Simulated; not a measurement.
# Si: a test of stability by relaxation, part 3 of 3

Aim: for Si, break the symmetry and see whether a relaxation comes back.

DFT LDA, scalar-relativistic, plane waves, PAW. The steps go on from the part before.

**7. Variant: xc rpbe, dispersion d3bjatm, occupations.method cold, occupations.width 0.005, ecutwfc left out**

File input.yaml:

```yaml
crystal:
  lattice:
    - [6.8590378281, -1.9085681193, 0.0014733851]
    - [6.8587148285, 1.9077129495, 0.0013932289]
    - [-0.7395919126, -6.65667e-05, 6.2476653289]
  atoms:
    - { symbol: Si, position: [0.0552197709, 0.0552513498, 0.8732957032] }
    - { symbol: Si, position: [0.9446569871, 0.9448748535, 0.1267191974] }
    - { symbol: Si, position: [0.5589481175, 0.5589993368, 0.6532502407] }
    - { symbol: Si, position: [0.4409092584, 0.4411404771, 0.3467675601] }
    - { symbol: Si, position: [0.2127222645, 0.2122381557, 0.0571045506] }
    - { symbol: Si, position: [0.7877544725, 0.7872971853, 0.942876945] }
    - { symbol: Si, position: [0.7269520299, 0.7271530668, 0.5856990172] }
    - { symbol: Si, position: [0.2728370991, 0.2730455752, 0.4142867859] }
kpoints:
  mp_grid: { grid: [10, 10, 6] }
hamiltonian:
  xc: rpbe
  dispersion: d3bjatm
scf:
  occupations: { method: cold, width: 0.005 }
output:
  forces: true
  eigenvalues: true
  stress: true
```

The run is started by

```
> dft run input.yaml --threads 2 --pin off --max-ram 5120MiB --backend cpu --events-out ev --progress --plain --runs-dir out
```

What it wrote (excerpt; [...] marks lines left out):

```text
Warning: RAYON_NUM_THREADS=2 ignored (pool sized by the plan → 2); use --threads N
[...]
Pseudopotentials: kind: paw
Pseudopotential: Si, paw, valence charge 4, recommended cutoff 420 eV (normal), Si.paw
Functional definition: RPBE
[...]
Crystal: 8 atoms, lattice volume = 163.539 Å³
Basis set: ecut = 420 eV, 3179 PW (Γ), exchange–correlation on 96×96×90 points (8 copies of the dense FFT grid, shifted against one another)
[...]
  atom   5  Si     0.09124844    -0.00064346    -0.10558029
  atom   6  Si    -0.09127070     0.00130852     0.10575652
  atom   7  Si    -0.08913033    -0.00077507     0.08642669
  atom   8  Si     0.08931187     0.00033636    -0.08625918
[...]
--- Stress (GPa, compression-positive) ---
       -4.526723       0.006276      -0.056906
        0.006276      -4.732169       0.001255
       -0.056906       0.001255      -4.411765
  P = ⅓ Tr σ = -4.5569 GPa (-45.569 kbar)
--- Band table (eV; the first three rows and the last of 304) ---
[... band rows left out ...]
[...]
```

Wall time 28 s (2 threads of Intel Xeon 6975P-C (Granite Rapids), shared host); peak memory 1.2 GiB.

| run | ending | energy change | pressure (GPa) | gap (eV) | force (eV/Å) | cycles | time |
| --- | --- | --- | --- | --- | --- | --- | --- |
| step 6 | converged | - | 0.0 | 0.13 | 0.00 | - | 3.8 min |
| variant | converged | not comparable | -4.6 | 0.30 | 0.20 | 6 | 28 s |

Total energies don't compare across a change of functional; the pressure goes from 0.0 to -4.6 GPa, the gap on the mesh goes from 0.13 to 0.30 eV and the largest force goes from 0.00 to 0.20 eV/Å. The dispersion term and smearing changed too.

**8. Summary of results**

The summary covers parts 1 to 3. 

| quantity | value |
| --- | --- |
| cost of the disturbance | 281.6 meV/atom |
| end of the relaxation, from the reference | +0.0 meV/atom |
| final space group | C2/m (tolerance 0.05 Å; reference C2/m) |
| volume change | -0.00 % |
| step 5, run with ecutwfc 550 eV, occupations.width 0.1 (against step 4) | -0.5 meV/atom |
| step 7, run with xc rpbe, dispersion d3bjatm, occupations.method cold, occupations.width 0.005, ecutwfc left out (against step 6) | converged; the pressure goes from 0.0 to -4.6 GPa; the gap on the mesh goes from 0.13 to 0.30 eV |

What this shows: It comes back to the reference (within 1.5 meV/atom), so the structure resists this disturbance.
